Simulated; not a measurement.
# SnHCl₃: one molecule under many settings

Aim: run SnHCl₃ under a spread of inputs, and see what each costs and gives.

Program: an electronic-structure code, Gaussian basis. Level of theory: the settings change from run to run. These are calculated values, not measurements.

### 1 The molecule

The geometry comes from an earlier relaxation with PBE0-D4 in a triple-zeta def2 set; it is a stationary point. Sn takes a core potential in def2 sets; no spin-orbit term is included.

SMILES `[Cl][SnH]([Cl])[Cl]`, 5 atoms, charge 0, spin multiplicity 1.

Atoms are counted from 1 here; the program's logs count them from 0.

Bond lengths: Cl1–Sn2 2.300 Å, Sn2–Cl3 2.300 Å, Sn2–Cl4 2.300 Å, Sn2–H5 1.692 Å. Angles: Cl1–Sn2–Cl3 107.4°, Cl1–Sn2–Cl4 107.4°, Cl1–Sn2–H5 111.5°, Cl3–Sn2–Cl4 107.4°, Cl3–Sn2–H5 111.5°, Cl4–Sn2–H5 111.5°.

### 2 SVWN5/def2-mTZVPP

This run has atoms shaken by 0.15 Å.

The input, in.yaml:

```yaml
crystal:
  periodic: [false, false, false]
  atoms:
    - {symbol: Cl, position_ang: [0.393402, -0.938756, 1.980878]}
    - {symbol: Sn, position_ang: [0.001114, -0.065740, -0.001238]}
    - {symbol: Cl, position_ang: [-0.545166, 2.248755, 0.180618]}
    - {symbol: Cl, position_ang: [-1.691358, -1.195435, -1.125356]}
    - {symbol: H, position_ang: [1.386905, -0.153887, -0.840043]}
basis:
  gaussian: {orbitals: def2-mTZVPP}
hamiltonian: {xc: {name: SVWN5}}
output: {forces: true}
```

On the command line:

```sh
> dft run in.yaml --threads 4 --pin off --events-out ev --progress --plain --max-ram 10444MiB
```

The log of the run:

```text
Functional definition: SVWN5
  name "SVWN5"
  cite "Dirac, Proc. Camb. Phil. Soc. 26, 376 (1930) doi:10.1017/S0305004100016108"
  cite "Slater, Phys. Rev. 81, 385 (1951) doi:10.1103/PhysRev.81.385"
  cite "Vosko, Wilk & Nusair, Can. J. Phys. 58, 1200 (1980) doi:10.1139/p80-159"
  exchange = slater_x
  correlation = vwn5_c
1221 factors; their error is unknown
mean field evaluation 1: about -43288.2788 eV, gradient 2.6e1 eV
mean field evaluation 2: about -43285.9802 eV, gradient 4.2e1 eV
mean field evaluation 4: about -43289.7569 eV, gradient 2.0e0 eV
mean field evaluation 8: about -43289.7687 eV, gradient 3.1e-2 eV
mean field evaluation 16: about -43289.7582 eV, gradient 7.4e-5 eV
mean field -43289.75823205 eV, -1590.8692721759 hartree, gradient 7.4e-5 eV, S^2 0.000000; 0 other end points of the search recorded, 0 dependent functions left out
the calculation of the forces begins
reference -43289.75827192 eV, -1590.8692736409 hartree; 37, 37 occupied and 85, 85 virtual orbitals, 1221 factors
Total energy: -43289.75827192 eV, -1590.8692736409 hartree
Atom 0 at     0.393402    -0.938756     1.980878 Å, force     0.118929    -0.763009     1.872537 eV/Å
Atom 1 at     0.001114    -0.065740    -0.001238 Å, force    -1.273861     1.560932    -1.333336 eV/Å
Atom 2 at    -0.545166     2.248755     0.180618 Å, force     0.062591    -0.878601     0.012206 eV/Å
Atom 3 at    -1.691358    -1.195435    -1.125356 Å, force     0.068473     0.136119     0.211955 eV/Å
Atom 4 at     1.386905    -0.153887    -0.840043 Å, force     1.023868    -0.055441    -0.763362 eV/Å
Dipole moment:     0.328063    -0.153167    -0.091848 e Å
```

Run time: 0.7 s. Hardware: 4 threads of Arm Neoverse V2, shared host.

Largest force 2.416 eV/Å, dipole 1.79 D.

### 3 PBE0/def2-SVP

Set apart from the defaults: atoms shaken by 0.03 Å, a grid of angular degree 23, D3(BJ) with three-body dispersion, the search for lower states set to full.

The input, in.yaml:

```yaml
crystal:
  periodic: [false, false, false]
  atoms:
    - {symbol: Cl, position_ang: [0.342966, -0.963391, 2.005430]}
    - {symbol: Sn, position_ang: [0.173284, 0.026287, -0.109210]}
    - {symbol: Cl, position_ang: [-0.539244, 2.124213, 0.203659]}
    - {symbol: Cl, position_ang: [-1.571960, -1.113312, -1.153514]}
    - {symbol: H, position_ang: [1.611793, -0.084050, -0.951179]}
basis:
  gaussian: {orbitals: def2-SVP, final_grid: {core_spheres: 8, valence_spheres: 7, degree: 23}}
hamiltonian: {xc: {name: PBE0}, dispersion: d3bjatm}
scf: {lower_state_search: full}
```

Launched as before.

The log of the run:

```text
Functional definition: PBE0
  name "PBE0"
  cite "Adamo & Barone, J. Chem. Phys. 110, 6158 (1999) doi:10.1063/1.478522"
  cite "Perdew, Burke & Ernzerhof, Phys. Rev. Lett. 77, 3865 (1996) doi:10.1103/PhysRevLett.77.3865"
  parent pbe
  parameter a = 0.25
  parameter kappa = 0.804
  parameter beta = 0.06672455060314922
  exchange = (1 - a)*pbe_x(kappa = kappa, mu = beta*pi^2/3) + a*exact_x
  correlation = pbe_c(beta = beta)
867 factors; integrals over basis functions are off by at most 4.3e-4 eV
mean field evaluation 1: about -43393.7643 eV, gradient 2.0e1 eV
mean field evaluation 2: about -43393.8307 eV, gradient 2.0e1 eV
mean field evaluation 4: about -43394.9533 eV, gradient 1.5e0 eV
mean field evaluation 8: about -43394.9611 eV, gradient 2.2e-2 eV
mean field -43394.96109748 eV, -1594.7354061715 hartree, gradient 2.9e-5 eV, S^2 0.000000; 0 other end points of the search recorded, 0 dependent functions left out
reference -43394.96112125 eV, -1594.7354070449 hartree; 37, 37 occupied and 48, 48 virtual orbitals, 867 factors
Total energy: -43395.12279555 eV, -1594.7413484660 hartree
```

Run time: 0.6 s. Hardware: 4 threads of Arm Neoverse V2, shared host.

### 4 B97/STO-3G

Set apart from the defaults: atoms shaken by 0.08 Å.

The input, in.yaml:

```yaml
crystal:
  periodic: [false, false, false]
  atoms:
    - {symbol: Cl, position_ang: [0.294309, -0.923184, 2.123778]}
    - {symbol: Sn, position_ang: [0.158764, -0.132614, -0.205658]}
    - {symbol: Cl, position_ang: [-0.512451, 2.148512, 0.231668]}
    - {symbol: Cl, position_ang: [-1.636084, -1.129199, -1.052918]}
    - {symbol: H, position_ang: [1.553193, -0.097696, -0.830367]}
basis:
  gaussian: {orbitals: STO-3G}
hamiltonian: {xc: {name: B97}}
output: {forces: true}
```

Launched as before.

The log of the run, shortened:

```text
Functional definition: B97
  name "B97"
  cite "Becke, J. Chem. Phys. 107, 8554 (1997) doi:10.1063/1.475007"
[...]
      + integral(e_c_pw_opposite_spin*poly(b97_u_opposite, cos0, cos1, cos2))
660 factors; integrals over basis functions are off by at most 3.0e-5 eV
[...]
mean field -199496.93377182 eV, -7331.3770922359 hartree, gradient 4.2e-5 eV, S^2 0.000000; 0 other end points of the search recorded, 0 dependent functions left out
[...]
reference -199496.93378382 eV, -7331.3770926768 hartree; 51, 51 occupied and 4, 4 virtual orbitals, 660 factors
Total energy: -199496.93378382 eV, -7331.3770926768 hartree
Atom 0 at     0.294309    -0.923184     2.123778 Å, force    -0.002880     0.351053    -1.659186 eV/Å
Atom 1 at     0.158764    -0.132614    -0.205658 Å, force    -0.674937     1.866697     4.054856 eV/Å
Atom 2 at    -0.512451     2.148512     0.231668 Å, force     0.318482    -1.060643    -0.399210 eV/Å
Atom 3 at    -1.636084    -1.129199    -1.052918 Å, force    -1.290424    -0.917575    -0.920628 eV/Å
Atom 4 at     1.553193    -0.097696    -0.830367 Å, force     1.649759    -0.239533    -1.075831 eV/Å
Dipole moment:     0.506333    -0.239595    -0.642662 e Å
```

It took 1.4 s on 4 threads of Arm Neoverse V2, shared host.

Largest force 4.515 eV/Å, dipole 4.09 D.

### 5 revPBE0/def2-SVP

Set apart from the defaults: atoms shaken by 0.08 Å.

The input, in.yaml:

```yaml
crystal:
  periodic: [false, false, false]
  atoms:
    - {symbol: Cl, position_ang: [0.273677, -0.923849, 2.024980]}
    - {symbol: Sn, position_ang: [0.278549, -0.065710, -0.161747]}
    - {symbol: Cl, position_ang: [-0.509066, 2.371578, 0.169835]}
    - {symbol: Cl, position_ang: [-1.713199, -1.052395, -1.364233]}
    - {symbol: H, position_ang: [1.596005, 0.055363, -0.954798]}
basis:
  gaussian: {orbitals: def2-SVP}
hamiltonian: {xc: {name: revPBE0}}
output: {forces: true}
```

Launched as before.

The log of the run, shortened:

```text
Functional definition: revPBE0
  name "revPBE0"
  cite "Zhang & Yang, Phys. Rev. Lett. 80, 890 (1998) doi:10.1103/PhysRevLett.80.890"
  cite "Adamo & Barone, J. Chem. Phys. 110, 6158 (1999) doi:10.1063/1.478522"
  cite "Perdew, Burke & Ernzerhof, Phys. Rev. Lett. 77, 3865 (1996) doi:10.1103/PhysRevLett.77.3865"
[...]
867 factors; integrals over basis functions are off by at most 4.5e-4 eV
[...]
mean field -43401.53764962 eV, -1594.9770900047 hartree, gradient 3.6e-5 eV, S^2 0.000000; 0 other end points of the search recorded, 0 dependent functions left out
[...]
reference -43401.53768222 eV, -1594.9770912026 hartree; 37, 37 occupied and 48, 48 virtual orbitals, 867 factors
Total energy: -43401.53768222 eV, -1594.9770912026 hartree
Atom 0 at     0.273677    -0.923849     2.024980 Å, force     0.136626    -0.007991    -0.451747 eV/Å
Atom 1 at     0.278549    -0.065710    -0.161747 Å, force    -5.311998     1.497152     1.428917 eV/Å
Atom 2 at    -0.509066     2.371578     0.169835 Å, force     0.731482    -2.061467    -0.290461 eV/Å
Atom 3 at    -1.713199    -1.052395    -1.364233 Å, force     1.744447     0.636549     0.913641 eV/Å
Atom 4 at     1.596005     0.055363    -0.954798 Å, force     2.699443    -0.064243    -1.600349 eV/Å
Dipole moment:     0.716931    -0.330527    -0.204831 e Å
```

Wall time 1.1 s (4 threads of Arm Neoverse V2, shared host).

Largest force 5.701 eV/Å, dipole 3.92 D.

### 6 B3LYP/def2-TZVPP

Set apart from the defaults: D3(BJ) with three-body dispersion.

The input, in.yaml:

```yaml
crystal:
  periodic: [false, false, false]
  atoms:
    - {symbol: Cl, position_ang: [0.354594, -0.960537, 1.997736]}
    - {symbol: Sn, position_ang: [0.153019, -0.023634, -0.093069]}
    - {symbol: Cl, position_ang: [-0.522362, 2.156418, 0.191810]}
    - {symbol: Cl, position_ang: [-1.541548, -1.132284, -1.183608]}
    - {symbol: H, position_ang: [1.606197, -0.113762, -0.954269]}
basis:
  gaussian: {orbitals: def2-TZVPP}
hamiltonian: {xc: {name: B3LYP}, dispersion: d3bjatm}
output: {forces: true}
```

The command is unchanged.

The log of the run, shortened:

```text
Functional definition: B3LYP
  name "B3LYP"
  cite "Stephens, Devlin, Chabalowski & Frisch, J. Phys. Chem. 98, 11623 (1994) doi:10.1021/j100096a001"
  cite "Becke, Phys. Rev. A 38, 3098 (1988) doi:10.1103/PhysRevA.38.3098"
  cite "Lee, Yang & Parr, Phys. Rev. B 37, 785 (1988) doi:10.1103/PhysRevB.37.785"
  cite "Vosko, Wilk & Nusair, Can. J. Phys. 58, 1200 (1980) doi:10.1139/p80-159"
[...]
1430 factors; their error is unknown
[...]
mean field -43423.66218947 eV, -1595.7901518478 hartree, gradient 9.4e-6 eV, S^2 0.000000; 0 other end points of the search recorded, 0 dependent functions left out
[...]
reference -43423.66246781 eV, -1595.7901620765 hartree; 37, 37 occupied and 153, 153 virtual orbitals, 1430 factors
Total energy: -43423.99710829 eV, -1595.8024598873 hartree
Atom 0 at     0.354594    -0.960537     1.997736 Å, force     0.035518    -0.143141     0.315927 eV/Å
Atom 1 at     0.153019    -0.023634    -0.093069 Å, force     0.257627    -0.015946    -0.152791 eV/Å
Atom 2 at    -0.522362     2.156418     0.191810 Å, force    -0.098107     0.332090     0.040624 eV/Å
Atom 3 at    -1.541548    -1.132284    -1.183608 Å, force    -0.253435    -0.169359    -0.169091 eV/Å
Atom 4 at     1.606197    -0.113762    -0.954269 Å, force     0.058397    -0.003644    -0.034669 eV/Å
Dipole moment:     0.357791    -0.022197    -0.212063 e Å
```

Run time: 3 s. Hardware: 4 threads of Arm Neoverse V2, shared host; peak memory 0.58 GiB.

Largest force 0.349 eV/Å, dipole 2.00 D.

### 7 B2GP-PLYP/def2-TZVP

This run has charge +1, multiplicity 2, atoms shaken by 0.03 Å, high accuracy, the search for lower states set to off.

The input, in.yaml:

```yaml
crystal:
  periodic: [false, false, false]
  atoms:
    - {symbol: Cl, position_ang: [0.382006, -0.984245, 1.935534]}
    - {symbol: Sn, position_ang: [0.125318, 0.006660, -0.132532]}
    - {symbol: Cl, position_ang: [-0.513793, 2.162329, 0.193983]}
    - {symbol: Cl, position_ang: [-1.513793, -1.184028, -1.159910]}
    - {symbol: H, position_ang: [1.608245, -0.128366, -0.973568]}
basis:
  gaussian: {orbitals: def2-TZVP}
total_charge: 1
magnetization: {spin_polarized: true, initial_magnetization: 1}
hamiltonian: {xc: {name: B2GP-PLYP}}
accuracy: high
scf: {lower_state_search: off}
```

Same command.

The log of the run, shortened:

```text
Functional definition: B2GP-PLYP
  name "B2GP-PLYP"
  cite "Karton, Tarnopolsky, Lamère, Schatz & Martin, J. Phys. Chem. A 112, 12868 (2008) doi:10.1021/jp801805p"
  cite "Becke, Phys. Rev. A 38, 3098 (1988) doi:10.1103/PhysRevA.38.3098"
  cite "Lee, Yang & Parr, Phys. Rev. B 37, 785 (1988) doi:10.1103/PhysRevB.37.785"
[...]
2816 factors; integrals over basis functions are off by at most 4.5e-9 eV
[...]
mean field -43377.71172529 eV, -1594.1015034355 hartree, gradient 3.5e-8 eV, S^2 0.758604; 0 other end points of the search recorded, 0 dependent functions left out
19 core orbitals not correlated: weight in the atoms' cores, before any rotation towards them, 1.000 or more for the frozen orbitals, at most 0.000 for the correlated occupied ones
reference -43377.71174480 eV, -1594.1015041524 hartree; 18, 17 occupied and 130, 131 virtual orbitals, 2816 factors
second order -26.04834714 eV of doubles, -0.00000000 eV of singles
Total energy: -43387.08914977 eV, -1594.4461174288 hartree
Checks for a lower state left out: stability, starts, cluster_reference, orbital_swaps, neighbouring_geometries, increment
```

Run time: 16 s. Hardware: 4 threads of Arm Neoverse V2, shared host; peak memory 0.93 GiB.

⟨S²⟩ 0.759.

### 8 B2PLYP/def2-mTZVPP

This run has a grid of angular degree 23.

The input, in.yaml:

```yaml
crystal:
  periodic: [false, false, false]
  atoms:
    - {symbol: Cl, position_ang: [0.354594, -0.960537, 1.997736]}
    - {symbol: Sn, position_ang: [0.153019, -0.023634, -0.093069]}
    - {symbol: Cl, position_ang: [-0.522362, 2.156418, 0.191810]}
    - {symbol: Cl, position_ang: [-1.541548, -1.132284, -1.183608]}
    - {symbol: H, position_ang: [1.606197, -0.113762, -0.954269]}
basis:
  gaussian: {orbitals: def2-mTZVPP, final_grid: {core_spheres: 8, valence_spheres: 7, degree: 23}}
hamiltonian: {xc: {name: B2PLYP}}
output: {forces: true}
```

Same command.

The log of the run, shortened:

```text
Functional definition: B2PLYP
  name "B2PLYP"
  cite "Grimme, J. Chem. Phys. 124, 034108 (2006) doi:10.1063/1.2148954"
  cite "Becke, Phys. Rev. A 38, 3098 (1988) doi:10.1103/PhysRevA.38.3098"
  cite "Lee, Yang & Parr, Phys. Rev. B 37, 785 (1988) doi:10.1103/PhysRevB.37.785"
[...]
1200 factors; integrals over basis functions are off by at most 7.4e-4 eV
[...]
mean field -43395.97176239 eV, -1594.7725474218 hartree, gradient 5.0e-6 eV, S^2 0.000000; 0 other end points of the search recorded, 0 dependent functions left out
19 core orbitals not correlated: weight in the atoms' cores, before any rotation towards them, 1.000 or more for the frozen orbitals, at most 0.000 for the correlated occupied ones
reference -43395.97197572 eV, -1594.7725552616 hartree; 18, 18 occupied and 85, 85 virtual orbitals, 1200 factors
second order -20.54156295 eV of doubles, -0.00000000 eV of singles
[...]
Total energy: -43401.51819772 eV, -1594.9763751606 hartree
Atom 0 at     0.354594    -0.960537     1.997736 Å, force     0.054806    -0.190939     0.415919 eV/Å
Atom 1 at     0.153019    -0.023634    -0.093069 Å, force     0.451326    -0.028333    -0.266692 eV/Å
Atom 2 at    -0.522362     2.156418     0.191810 Å, force    -0.123492     0.441651     0.049416 eV/Å
Atom 3 at    -1.541548    -1.132284    -1.183608 Å, force    -0.330203    -0.225611    -0.229646 eV/Å
Atom 4 at     1.606197    -0.113762    -0.954269 Å, force    -0.052437     0.003232     0.031002 eV/Å
Dipole moment:     0.370855    -0.023010    -0.219800 e Å
```

It took 3.2 s on 4 threads of Arm Neoverse V2, shared host; peak memory 0.34 GiB.

Largest force 0.525 eV/Å, dipole 2.07 D.

### 9 wB97X/ANO-RCC-VTZP

This run has charge +1, multiplicity 2, restricted open-shell orbitals, finite nuclei, high accuracy, the search for lower states set to off.

Edit in.yaml of step 8 so:

```diff
@@ -9,4 +9,8 @@
 basis:
-  gaussian: {orbitals: def2-mTZVPP, final_grid: {core_spheres: 8, valence_spheres: 7, degree: 23}}
-hamiltonian: {xc: {name: B2PLYP}}
+  gaussian: {orbitals: ANO-RCC-VTZP, nuclear_model: gaussian}
+total_charge: 1
+magnetization: {spin_polarized: false, initial_magnetization: 1}
+hamiltonian: {xc: {name: wB97X}}
+accuracy: high
+scf: {lower_state_search: off}
 output: {forces: true}
```

Launched as before.

The log of the run, shortened:

```text
Functional definition: wB97X
  name "wB97X"
  cite "Chai & Head-Gordon, J. Chem. Phys. 128, 084106 (2008) doi:10.1063/1.2834918"
  cite "Becke, J. Chem. Phys. 107, 8554 (1997) doi:10.1063/1.475007"
[...]
  # The coefficients of nought are those of the uniform gas.
[...]
      + exact_x_lr(omega)
[...]
      + integral(e_c_pw_opposite_spin*poly(b97_u_opposite, 1, cos1, cos2, cos3, cos4))
[...]
3252 factors; integrals over basis functions are off by at most 4.9e-9 eV
576 factors; integrals over basis functions are off by at most 2.0e-9 eV
[...]
mean field -205766.76210912 eV, -7561.7890337893 hartree, gradient 2.3e-8 eV, S^2 0.750000; 0 other end points of the search recorded, 0 dependent functions left out
[...]
reference -205766.76210277 eV, -7561.7890335559 hartree; 51, 50 occupied and 133, 134 virtual orbitals, 3252 factors
Total energy: -205766.76210277 eV, -7561.7890335559 hartree
Relativity: scalar
Atom 0 at     0.354594    -0.960537     1.997736 Å, force    -0.224560     0.044872    -0.659992 eV/Å
Atom 1 at     0.153019    -0.023634    -0.093069 Å, force     1.712750     1.740564     2.169266 eV/Å
Atom 2 at    -0.522362     2.156418     0.191810 Å, force    -0.028778    -0.649159    -0.258105 eV/Å
Atom 3 at    -1.541548    -1.132284    -1.183608 Å, force    -1.330070    -0.901480    -0.908925 eV/Å
Atom 4 at     1.606197    -0.113762    -0.954269 Å, force    -0.129341    -0.234796    -0.342244 eV/Å
Dipole moment:    -0.148824    -0.492926    -0.777921 e Å
Checks for a lower state left out: stability, starts, cluster_reference, orbital_swaps, neighbouring_geometries, increment
```

It took 7.6 min on 4 threads of Arm Neoverse V2, shared host; peak memory 2.4 GiB.

Largest force 3.266 eV/Å.

### 10 MP2/def2-SVP

This run has correlated electrons set to all.

Edit in.yaml of step 9 so:

```diff
@@ -9,8 +9,5 @@
 basis:
-  gaussian: {orbitals: ANO-RCC-VTZP, nuclear_model: gaussian}
-total_charge: 1
-magnetization: {spin_polarized: false, initial_magnetization: 1}
-hamiltonian: {xc: {name: wB97X}}
-accuracy: high
-scf: {lower_state_search: off}
+  gaussian: {orbitals: def2-SVP}
+hamiltonian: {xc: {name: HF}}
+correlation: {method: mp2, electrons: all}
 output: {forces: true}
```

Launched as before.

The log of the run, shortened:

```text
Functional definition: HF
  name "HF"
  cite "Fock, Z. Phys. 61, 126 (1930) doi:10.1007/BF01340294"
  parent pbe
[...]
867 factors; integrals over basis functions are off by at most 4.3e-4 eV
[...]
mean field -43323.92301664 eV, -1592.1248048516 hartree, gradient 2.6e-6 eV, S^2 0.000000; 0 other end points of the search recorded, 0 dependent functions left out
reference -43323.92301664 eV, -1592.1248048516 hartree; 37, 37 occupied and 48, 48 virtual orbitals, 867 factors
second order -14.76489165 eV of doubles, -0.00000000 eV of singles
[...]
Total energy: -43338.68790829 eV, -1592.6674046119 hartree
Atom 0 at     0.354594    -0.960537     1.997736 Å, force     0.064725    -0.179510     0.381244 eV/Å
Atom 1 at     0.153019    -0.023634    -0.093069 Å, force     0.373062    -0.023109    -0.221188 eV/Å
Atom 2 at    -0.522362     2.156418     0.191810 Å, force    -0.101730     0.412065     0.038349 eV/Å
Atom 3 at    -1.541548    -1.132284    -1.183608 Å, force    -0.295039    -0.211967    -0.222633 eV/Å
Atom 4 at     1.606197    -0.113762    -0.954269 Å, force    -0.041018     0.002523     0.024228 eV/Å
Dipole moment:     0.356861    -0.022139    -0.211517 e Å
```

Run time: 1.1 s. Hardware: 4 threads of Arm Neoverse V2, shared host.

Largest force 0.434 eV/Å, dipole 2.00 D.

### 11 All runs side by side

| level | charge | multiplicity | geometry | functions | energy (eV) | time |
| --- | --- | --- | --- | --- | --- | --- |
| SVWN5/def2-mTZVPP | 0 | 1 | shaken | 122 | -43289.758 | 0.7 s |
| PBE0/def2-SVP | 0 | 1 | shaken | 85 | -43395.123 | 0.6 s |
| B97/STO-3G | 0 | 1 | shaken | 55 | -199496.934 | 1.4 s |
| revPBE0/def2-SVP | 0 | 1 | shaken | 85 | -43401.538 | 1.1 s |
| B3LYP/def2-TZVPP | 0 | 1 | relaxed | 190 | -43423.997 | 3 s |
| B2GP-PLYP/def2-TZVP | 1 | 2 | shaken | 167 | -43387.089 | 16 s |
| B2PLYP/def2-mTZVPP | 0 | 1 | relaxed | 122 | -43401.518 | 3.2 s |
| wB97X/ANO-RCC-VTZP | 1 | 2 | relaxed | 184 | -205766.762 | 7.6 min |
| MP2/def2-SVP | 0 | 1 | relaxed | 85 | -43338.688 | 1.1 s |

### 12 Results

```
                                         quantity                        value
                                             runs                            9
                                         quickest         PBE0/def2-SVP, 0.6 s
                                          slowest  wB97X/ANO-RCC-VTZP, 7.6 min
spread of total energies, same state and geometry                      85.3 eV
                  dipole, same state and geometry               2.00 to 2.07 D
```

Run time spans a factor of 761, from PBE0/def2-SVP to wB97X/ANO-RCC-VTZP. The jobs differ in tasks and options as well as level. At the PBE0-D4/def2-TZVP geometry and in the same state, runs without warnings or point charges leave forces up to 0.52 eV/Å (B2PLYP/def2-mTZVPP), against 5.7 eV/Å where the atoms were moved. At that geometry and state the dipole changes by 4 % between the lowest and highest value.
